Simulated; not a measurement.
# CHGaP (doublet): from Hartree-Fock to the top rungs at a displaced geometry (v1), cc-pVDZ

How much of the correlation energy of CHGaP (doublet) does each wave-function method recover here?

Computed with an electronic-structure code, Gaussian basis. Level: cc-pVDZ, core rule «outside noble gas», up to 20 orbitals frozen.

Plan: UHF; CCSD(T) on ROHF; CCSD(T) on UHF; BCCD(T) on ROHF; CISD as a restricted active space (open shells left free, so some higher excitations enter); CCSDT(Q) on UHF; CASSCF and MRCISD+Q, 9 electrons in 9 orbitals; CASSCF and NEVPT2, 9 electrons in 9 orbitals.

31 further runs of the same task are left out: 19 that didn't finish, 12 set aside as unsound or not needed. Runs told in other sessions of the task aren't counted.

**1. What is computed**

The geometry is a PBE0/def2-TZVP stationary point (not a proven minimum) with its atoms shifted at random (size 0.040 Å). No spin-orbit coupling is included. The filled d shell of Ga may be among the frozen orbitals whatever the setting's name suggests.

4 atoms, charge 0, spin multiplicity 2.

Atoms are counted from 1 here; the program's logs count them from 0.

Bond lengths: C1–Ga2 1.857 Å, C1–H4 1.055 Å, Ga2–P3 2.172 Å. Angles: Ga2–C1–H4 165.0°, C1–Ga2–P3 178.7°.

Geometry (Å):

```xyz
4
charge 0, multiplicity 2
C     0.00234   -0.09701    1.21460
Ga    0.00147   -0.05056   -0.64168
P     0.04946    0.00221   -2.81252
H    -0.05328    0.14536    2.23960
```


**2. UHF**

in.yaml reads:

```yaml
crystal:
  periodic: [false, false, false]
  atoms:
    - {symbol: C, position_ang: [0.002342, -0.097011, 1.214604]}
    - {symbol: Ga, position_ang: [0.001472, -0.050557, -0.641676]}
    - {symbol: P, position_ang: [0.049462, 0.002213, -2.812524]}
    - {symbol: H, position_ang: [-0.053276, 0.145355, 2.239597]}
basis:
  gaussian: {orbitals: cc-pVDZ}
magnetization: {spin_polarized: true, initial_magnetization: 1}
hamiltonian: {xc: hf}
output: {orbitals: {seedname: orbitals}}
```

Command:

```console
dft run in.yaml --threads 1 --pin off --events-out ev --progress --plain --max-ram 2393MiB
```

What it wrote:

```text
Functional definition: HF
  name "HF"
  cite "Fock, Z. Phys. 61, 126 (1930) doi:10.1007/BF01340294"
  parent pbe
  exchange = exact_x
  correlation = 0
693 factors; integrals over basis functions are off by at most 6.2e-4 eV
mean field evaluation 1: about -62643.1559 eV, gradient 1.3e1 eV
mean field evaluation 2: about -62643.1756 eV, gradient 1.3e1 eV
mean field evaluation 4: about -62645.0096 eV, gradient 5.2e0 eV
mean field evaluation 8: about -62645.5417 eV, gradient 1.0e0 eV
mean field evaluation 16: about -62648.3496 eV, gradient 9.8e-2 eV
mean field evaluation 32: about -62646.8873 eV, gradient 3.3e0 eV
mean field evaluation 64: about -62648.3374 eV, gradient 3.5e-1 eV
mean field evaluation 96: about -62648.3432 eV, gradient 2.4e-2 eV
mean field evaluation 128: about -62648.3472 eV, gradient 7.4e-3 eV
mean field evaluation 160: about -62648.3465 eV, gradient 2.4e-1 eV
mean field evaluation 192: about -62646.7945 eV, gradient 5.7e-1 eV
mean field evaluation 224: about -62647.5450 eV, gradient 4.8e-1 eV
mean field evaluation 256: about -62642.8417 eV, gradient 1.2e1 eV
mean field evaluation 288: about -62645.2106 eV, gradient 1.2e1 eV
mean field evaluation 320: about -62645.8224 eV, gradient 2.4e0 eV
mean field evaluation 352: about -62647.7922 eV, gradient 5.7e-2 eV
mean field evaluation 384: about -62645.5365 eV, gradient 2.5e-2 eV
mean field evaluation 416: about -62638.4857 eV, gradient 2.0e1 eV
mean field evaluation 448: about -62637.1031 eV, gradient 2.0e1 eV
mean field evaluation 480: about -62640.3800 eV, gradient 7.4e0 eV
mean field -62648.35016253 eV, -2302.2844038961 hartree, gradient 7.5e-6 eV, S^2 1.775657; 6 other end points of the search recorded, 0 dependent functions left out
reference -62648.35016253 eV, -2302.2844038961 hartree; 27, 26 occupied and 37, 38 virtual orbitals, 693 factors
Total energy: -62648.35016253 eV, -2302.2844038961 hartree
```

Wall time 21 s (1 thread of Arm Neoverse V1, shared host).

From the report: ⟨S²⟩ of the determinant 1.776 (pure doublet: 0.75). The determinant of HF (⟨S²⟩ 1.78) is far from a pure spin state, so its energy mixes those of several spin states; that is harmless only where they are near-degenerate.

**3. CCSD(T) on ROHF**

in.yaml, as its differences from that of step 2:

```diff
@@ -9,4 +9,3 @@
   gaussian: {orbitals: cc-pVDZ}
-magnetization: {spin_polarized: true, initial_magnetization: 1}
-hamiltonian: {xc: hf}
-output: {orbitals: {seedname: orbitals}}
+magnetization: {spin_polarized: false, initial_magnetization: 1}
+correlation: {method: ccsd_t, electrons: outside_noble_gas}
```

Same command.

What it wrote, shortened:

```text
Functional definition: HF
  name "HF"
  cite "Fock, Z. Phys. 61, 126 (1930) doi:10.1007/BF01340294"
  parent pbe
[...]
693 factors; integrals over basis functions are off by at most 6.2e-4 eV
[...]
mean field -62646.35747387 eV, -2302.2111739385 hartree, gradient 2.7e-6 eV, S^2 0.750000; 21 other end points of the search recorded, 0 dependent functions left out
[...]
determinant -62646.35747387 eV, -2302.2111739385 hartree, with singles and doubles -62654.55457347 eV, -2302.5124117926 hartree
determinant -62646.24898617 eV, -2302.2071870892 hartree, with singles and doubles -62654.47302902 eV, -2302.5094150894 hartree
determinant -62645.97046720 eV, -2302.1969517058 hartree, with singles and doubles -62653.71673982 eV, -2302.4816219738 hartree
determinant -62645.92445211 eV, -2302.1952606824 hartree, with singles and doubles -62654.91109019 eV, -2302.5255135404 hartree
[...]
determinant -62645.92445211 eV, -2302.1952606824 hartree, with singles and doubles -62655.30781756 eV, -2302.5400930023 hartree
determinant -62645.90025714 eV, -2302.1943715335 hartree, with singles and doubles -62655.30056496 eV, -2302.5398264741 hartree
determinant -62644.82771735 eV, -2302.1549564234 hartree, with singles and doubles -62654.66034606 eV, -2302.5162988637 hartree
unrestricted determinant -62648.35016253 eV, -2302.2844038961 hartree, S^2 1.7757
20 core orbitals not correlated: weight in the atoms' cores, before any rotation towards them, 0.990 or more for the frozen orbitals, at most 0.005 for the correlated occupied ones
reference -62645.92445211 eV, -2302.1952606824 hartree; 7, 6 occupied and 37, 38 virtual orbitals, 693 factors
second order -7.59637009 eV of doubles, -0.06846309 eV of singles
cycle   1  -9.38336638 eV  change   -9.3e-7 eV  update   3.9e-6
perturbative correction -0.53787009 eV, -0.0197663612 hartree
WARN: these amplitudes may be one of several solutions (largest doubles amplitude 0.16, level shift 0.60 eV)
Total energy: -62655.84568858 eV, -2302.5598593977 hartree
```

It took 1.9 min on 1 thread of Arm Neoverse V1, shared host.

From the report: correlation -9.9212 eV; T1 0.192; largest double amplitude 0.16. The report flags that the cluster equations may have other roots.

**4. CCSD(T) on UHF**

in.yaml, as its differences from that of step 3:

```diff
@@ -9,3 +9,3 @@
   gaussian: {orbitals: cc-pVDZ}
-magnetization: {spin_polarized: false, initial_magnetization: 1}
+magnetization: {spin_polarized: true, initial_magnetization: 1}
 correlation: {method: ccsd_t, electrons: outside_noble_gas}
```

Launched as before.

What it wrote, shortened:

```text
Functional definition: HF
  name "HF"
  cite "Fock, Z. Phys. 61, 126 (1930) doi:10.1007/BF01340294"
  parent pbe
[...]
693 factors; integrals over basis functions are off by at most 6.2e-4 eV
[...]
mean field -62648.35016253 eV, -2302.2844038961 hartree, gradient 2.3e-6 eV, S^2 1.775657; 30 other end points of the search recorded, 0 dependent functions left out
determinant -62648.35016253 eV, -2302.2844038961 hartree, with singles and doubles -62655.52740679 eV, -2302.5481627576 hartree
determinant -62648.34295534 eV, -2302.2841390367 hartree, with singles and doubles -62655.51787886 eV, -2302.5478126126 hartree
determinant -62647.79287615 eV, -2302.2639239992 hartree, with singles and doubles -62655.22020822 eV, -2302.5368734185 hartree
determinant -62647.78036483 eV, -2302.2634642169 hartree, with singles and doubles -62655.20435431 eV, -2302.5362907982 hartree
[...]
determinant -62648.34295534 eV, -2302.2841390367 hartree, with singles and doubles -62655.52833441 eV, -2302.5481968472 hartree
determinant -62647.79287615 eV, -2302.2639239992 hartree, with singles and doubles -62655.26302866 eV, -2302.5384470406 hartree
determinant -62647.78036483 eV, -2302.2634642169 hartree, with singles and doubles -62655.24686523 eV, -2302.5378530455 hartree
determinant -62645.53623045 eV, -2302.1809937995 hartree, with singles and doubles -62654.74881214 eV, -2302.5195499321 hartree
20 core orbitals not correlated: weight in the atoms' cores, before any rotation towards them, 0.988 or more for the frozen orbitals, at most 0.010 for the correlated occupied ones
reference -62648.35016253 eV, -2302.2844038961 hartree; 7, 6 occupied and 37, 38 virtual orbitals, 693 factors
second order -6.07145537 eV of doubles, -0.00000000 eV of singles
cycle   1  -7.18826127 eV  change   -3.7e-6 eV  update   4.7e-6
perturbative correction -0.31340175 eV, -0.0115173020 hartree
Total energy: -62655.85182556 eV, -2302.5600849274 hartree
```

Run time: 2 min. Hardware: 1 thread of Arm Neoverse V1, shared host.

From the report: ⟨S²⟩ of the determinant 1.776 (pure doublet: 0.75); correlation -7.5017 eV; T1 0.037; largest double amplitude 0.06. The determinant of CCSD(T) (⟨S²⟩ 1.78) is far from a pure spin state, so its energy mixes those of several spin states; high orders of coupled cluster remove much of that, low ones don't.

**5. BCCD(T) on ROHF**

in.yaml, as its differences from that of step 4:

```diff
@@ -9,3 +9,3 @@
   gaussian: {orbitals: cc-pVDZ}
-magnetization: {spin_polarized: true, initial_magnetization: 1}
-correlation: {method: ccsd_t, electrons: outside_noble_gas}
+magnetization: {spin_polarized: false, initial_magnetization: 1}
+correlation: {method: bccd_t, electrons: outside_noble_gas}
```

The command is unchanged.

What it wrote, shortened:

```text
Functional definition: HF
  name "HF"
  cite "Fock, Z. Phys. 61, 126 (1930) doi:10.1007/BF01340294"
  parent pbe
[...]
693 factors; integrals over basis functions are off by at most 6.2e-4 eV
[...]
mean field -62646.35747387 eV, -2302.2111739385 hartree, gradient 2.7e-6 eV, S^2 0.750000; 21 other end points of the search recorded, 0 dependent functions left out
[...]
determinant -62646.35747387 eV, -2302.2111739385 hartree, with singles and doubles -62654.55457347 eV, -2302.5124117926 hartree
determinant -62646.24898617 eV, -2302.2071870892 hartree, with singles and doubles -62654.47302902 eV, -2302.5094150894 hartree
determinant -62645.97046720 eV, -2302.1969517058 hartree, with singles and doubles -62653.71673982 eV, -2302.4816219738 hartree
determinant -62645.92445211 eV, -2302.1952606824 hartree, with singles and doubles -62654.91109019 eV, -2302.5255135404 hartree
[...]
determinant -62645.90025714 eV, -2302.1943715335 hartree, with singles and doubles -62655.30056496 eV, -2302.5398264741 hartree
determinant -62644.82771735 eV, -2302.1549564234 hartree, with singles and doubles -62654.66034606 eV, -2302.5162988637 hartree
unrestricted determinant -62648.35016253 eV, -2302.2844038961 hartree, S^2 1.7757
20 core orbitals not correlated: weight in the atoms' cores, before any rotation towards them, 0.990 or more for the frozen orbitals, at most 0.005 for the correlated occupied ones
reference -62645.92445211 eV, -2302.1952606824 hartree; 7, 6 occupied and 37, 38 virtual orbitals, 693 factors
second order -7.59637009 eV of doubles, -0.06846309 eV of singles
cycle   1  -8.75767075 eV  change    6.3e-1 eV  update   2.9e-1
[...]
cycle  47  -9.56764221 eV  change    5.8e-6 eV  update   2.6e-6
perturbative correction -0.35115867 eV, -0.0129048431 hartree
WARN: these amplitudes may be one of several solutions (largest doubles amplitude 0.07, level shift 0.60 eV)
Total energy: -62655.84325299 eV, -2302.5597698916 hartree
```

Wall time 2 min (1 thread of Arm Neoverse V1, shared host).

From the report: correlation -9.9188 eV; largest double amplitude 0.07. The report flags that the cluster equations may have other roots.

**6. CISD as a restricted active space (open shells left free, so some higher excitations enter)**

in.yaml, as its differences from that of step 5:

```diff
@@ -10,2 +10,2 @@
 magnetization: {spin_polarized: false, initial_magnetization: 1}
-correlation: {method: bccd_t, electrons: outside_noble_gas}
+correlation: {active_space: {ras: {orbitals: [6, 1, 37], electrons: 13, max_holes: 2, max_particles: 2}, fixed_orbitals: true}}
```

Same command.

What it wrote, shortened:

```text
Functional definition: HF
  name "HF"
  cite "Fock, Z. Phys. 61, 126 (1930) doi:10.1007/BF01340294"
  parent pbe
[...]
693 factors; integrals over basis functions are off by at most 6.2e-4 eV
[...]
mean field -62646.35747387 eV, -2302.2111739385 hartree, gradient 5.7e-6 eV, S^2 0.750000; 20 other end points of the search recorded, 0 dependent functions left out
reference -62646.35747387 eV, -2302.2111739385 hartree; 27, 26 occupied and 37, 38 virtual orbitals, 693 factors
state -62653.40860793 eV, -2302.4702983358 hartree
Total energy: -62653.40860793 eV, -2302.4702983358 hartree
```

It took 32 s on 1 thread of Arm Neoverse V1, shared host.

From the report: 128,582 determinants.

**7. CCSDT(Q) on UHF**

in.yaml, as its differences from that of step 6:

```diff
@@ -9,3 +9,3 @@
   gaussian: {orbitals: cc-pVDZ}
-magnetization: {spin_polarized: false, initial_magnetization: 1}
-correlation: {active_space: {ras: {orbitals: [6, 1, 37], electrons: 13, max_holes: 2, max_particles: 2}, fixed_orbitals: true}}
+magnetization: {spin_polarized: true, initial_magnetization: 1}
+correlation: {method: ccsdt_q, electrons: outside_noble_gas}
```

The command is unchanged.

What it wrote, shortened:

```text
Functional definition: HF
  name "HF"
  cite "Fock, Z. Phys. 61, 126 (1930) doi:10.1007/BF01340294"
  parent pbe
[...]
1213 factors; integrals over basis functions are off by at most 2.5e-7 eV
[...]
mean field -62648.35034740 eV, -2302.2844106898 hartree, gradient 2.4e-6 eV, S^2 1.775656; 30 other end points of the search recorded, 0 dependent functions left out
determinant -62648.35034740 eV, -2302.2844106898 hartree, with singles and doubles -62655.52760357 eV, -2302.5481699894 hartree
determinant -62648.34314025 eV, -2302.2841458321 hartree, with singles and doubles -62655.51807590 eV, -2302.5478198539 hartree
determinant -62647.79305973 eV, -2302.2639307458 hartree, with singles and doubles -62655.22040251 eV, -2302.5368805584 hartree
determinant -62647.78054833 eV, -2302.2634709604 hartree, with singles and doubles -62655.20454929 eV, -2302.5362979633 hartree
[...]
determinant -62647.79305973 eV, -2302.2639307458 hartree, with singles and doubles -62655.26322265 eV, -2302.5384541698 hartree
determinant -62647.78054833 eV, -2302.2634709604 hartree, with singles and doubles -62655.24705992 eV, -2302.5378602003 hartree
determinant -62645.53639989 eV, -2302.1810000265 hartree, with singles and doubles -62654.74900036 eV, -2302.5195568490 hartree
20 core orbitals not correlated: weight in the atoms' cores, before any rotation towards them, 0.988 or more for the frozen orbitals, at most 0.010 for the correlated occupied ones
reference -62648.35034740 eV, -2302.2844106898 hartree; 7, 6 occupied and 37, 38 virtual orbitals, 1213 factors
second order -6.07147393 eV of doubles, -0.00000000 eV of singles
cycle   1  -6.78674170 eV  change   -7.2e-1 eV  update   1.1e-1
[...]
cycle  84  -7.60025895 eV  change    4.0e-7 eV  update   4.2e-7
perturbative correction -0.05280270 eV, -0.0019404635 hartree
Total energy: -62656.00340905 eV, -2302.5656555180 hartree
```

Run time: 11 min. Hardware: 1 thread of Arm Neoverse V1, shared host; peak memory 0.83 GiB.

From the report: ⟨S²⟩ of the determinant 1.776 (pure doublet: 0.75); correlation -7.6531 eV; T1 0.052; largest double amplitude 0.14. The determinant of CCSDT(Q) (⟨S²⟩ 1.78) is far from a pure spin state, so its energy mixes those of several spin states; high orders of coupled cluster remove much of that, low ones don't.

**8. CASSCF and MRCISD+Q, 9 electrons in 9 orbitals**

in.yaml, as its differences from that of step 7:

```diff
@@ -9,3 +9,3 @@
   gaussian: {orbitals: cc-pVDZ}
-magnetization: {spin_polarized: true, initial_magnetization: 1}
-correlation: {method: ccsdt_q, electrons: outside_noble_gas}
+magnetization: {spin_polarized: false, initial_magnetization: 1}
+correlation: {method: fic_mrcisd_q, electrons: outside_noble_gas, active_space: {window: {electrons: 9, orbitals: 9}}}
```

Same command.

What it wrote, shortened:

```text
Functional definition: HF
  name "HF"
  cite "Fock, Z. Phys. 61, 126 (1930) doi:10.1007/BF01340294"
  parent pbe
[...]
693 factors; integrals over basis functions are off by at most 6.2e-4 eV
[...]
mean field -62646.35747387 eV, -2302.2111739385 hartree, gradient 5.7e-6 eV, S^2 0.750000; 20 other end points of the search recorded, 0 dependent functions left out
reference -62646.35747387 eV, -2302.2111739385 hartree; 27, 26 occupied and 37, 38 virtual orbitals, 693 factors
state -62649.59843310 eV, -2302.3302769936 hartree
contracted CI cycle   1: correlation 0.00000000 eV, 0.0000000000 hartree, residual 1.86e1 eV
contracted CI cycle   2: correlation -5.54952470 eV, -0.2039412710 hartree, residual 3.23e0 eV
contracted CI cycle   3: correlation -5.73223191 eV, -0.2106556374 hartree, residual 7.02e-1 eV
contracted CI cycle   4: correlation -5.74087519 eV, -0.2109732721 hartree, residual 2.01e-1 eV
contracted CI cycle   5: correlation -5.74156373 eV, -0.2109985752 hartree, residual 5.95e-2 eV
contracted CI cycle   6: correlation -5.74162406 eV, -0.2110007922 hartree, residual 1.73e-2 eV
contracted CI cycle   7: correlation -5.74162910 eV, -0.2110009777 hartree, residual 4.91e-3 eV
contracted CI cycle   8: correlation -5.74162950 eV, -0.2110009922 hartree, residual 1.43e-3 eV
state -62649.59843310 eV, -2302.3302769936 hartree; corrected -62655.96848631 eV, -2302.5643721312 hartree
Total energy: -62655.96848631 eV, -2302.5643721312 hartree
```

It took 54 s on 1 thread of Arm Neoverse V1, shared host; peak memory 0.49 GiB.

From the report: 15,876 determinants; active occupations 1.98, 1.95, 1.89, 1.43, 1.03, 0.56, 0.07, 0.06, 0.03.

**9. CASSCF and NEVPT2, 9 electrons in 9 orbitals**

in.yaml, as its differences from that of step 8:

```diff
@@ -10,2 +10,2 @@
 magnetization: {spin_polarized: false, initial_magnetization: 1}
-correlation: {method: fic_mrcisd_q, electrons: outside_noble_gas, active_space: {window: {electrons: 9, orbitals: 9}}}
+correlation: {method: sc_nevpt2, electrons: outside_noble_gas, active_space: {window: {electrons: 9, orbitals: 9}}}
```

Launched as before.

What it wrote, shortened:

```text
Functional definition: HF
  name "HF"
  cite "Fock, Z. Phys. 61, 126 (1930) doi:10.1007/BF01340294"
  parent pbe
[...]
693 factors; integrals over basis functions are off by at most 6.2e-4 eV
[...]
mean field -62646.35747387 eV, -2302.2111739385 hartree, gradient 5.7e-6 eV, S^2 0.750000; 20 other end points of the search recorded, 0 dependent functions left out
reference -62646.35747387 eV, -2302.2111739385 hartree; 27, 26 occupied and 37, 38 virtual orbitals, 693 factors
state -62649.59843310 eV, -2302.3302769936 hartree
state -62649.59843310 eV, -2302.3302769936 hartree; corrected -62654.85186190 eV, -2302.5233369410 hartree
Total energy: -62654.85186190 eV, -2302.5233369410 hartree
```

Wall time 47 s (1 thread of Arm Neoverse V1, shared host).

From the report: 15,876 determinants; active occupations 1.98, 1.95, 1.89, 1.43, 1.03, 0.56, 0.07, 0.06, 0.03.

**10. All levels against the top one**

No level here is safe as a reference; UCCSDT(Q) serves as a yardstick only. Rows without a time are mean-field rows or come out of runs for another level: lower rungs of the coupled-cluster runs, CASSCF and MRCISD of the multireference runs, or the Hartree-Fock search.

| method | energy from the lowest ROHF (kJ/mol) | from UCCSDT(Q) (kJ/mol) | time |
| --- | --- | --- | --- |
| UHF | -192.3 | +738.4 |  |
| RMP2 | -697.8 | +232.9 |  |
| UMP2 | -778.1 | +152.6 |  |
| RCCSD | -863.6 | +67.1 |  |
| UCCSD | -885.8 | +44.9 |  |
| RCCSD(T) | -915.5 | +15.2 | 1.9 min |
| UCCSD(T) | -916.1 | +14.6 | 2 min |
| BCCD(T) | -915.2 | +15.5 | 2 min |
| UCCSDT | -925.6 | +5.1 |  |
| UCCSDT(Q) | -930.7 | 0 | 11 min |
| CASSCF frontier | -312.7 | +618.0 |  |
| NEVPT2 frontier | -819.6 | +111.1 | 47 s |
| MRCISD frontier | -866.7 | +64.0 |  |
| MRCISD+Q frontier | -927.3 | +3.4 | 54 s |

Among the levels timed on like hardware and quicker than the yardstick, those that no quicker one beats, quickest first: NEVPT2 frontier (47 s, +111.1 kJ/mol); MRCISD+Q frontier (54 s, +3.4 kJ/mol).

Not comparable, so not listed: CISD as a restricted active space (open shells left free, so some higher excitations enter) (they don't share determinant, frozen orbitals or solution with the rows shown, or repeat one).

Left out of the table: ROHF (another determinant or state than the rows shown).

The program flags RCCSD(T), BCCD(T) as in doubt (see the logs), so those rows may rest on another solution.

**11. Outcome**

| quantity | value |
| --- | --- |
| UCCSDT(Q) from the ROHF energy | -9.6459 eV |
| RMP2 from UCCSDT(Q) | +232.9 kJ/mol |
| UMP2 from UCCSDT(Q) | +152.6 kJ/mol |
| RCCSD from UCCSDT(Q) | +67.1 kJ/mol |
| RCCSD(T) from UCCSDT(Q) | +15.2 kJ/mol |
| UCCSD(T) from UCCSDT(Q) | +14.6 kJ/mol |
| NEVPT2 frontier from UCCSDT(Q) | +111.1 kJ/mol |
| MRCISD+Q frontier from UCCSDT(Q) | +3.4 kJ/mol |
| T1 diagnostic | 0.192 |

**Reading.** RCCSD(T) misses by +15.2 kJ/mol, 1.6 % of the correlation energy. Coupled cluster took another determinant than the lowest Hartree-Fock one. Warnings: spin contamination; coupled cluster took another determinant than the lowest; large T1 diagnostic.
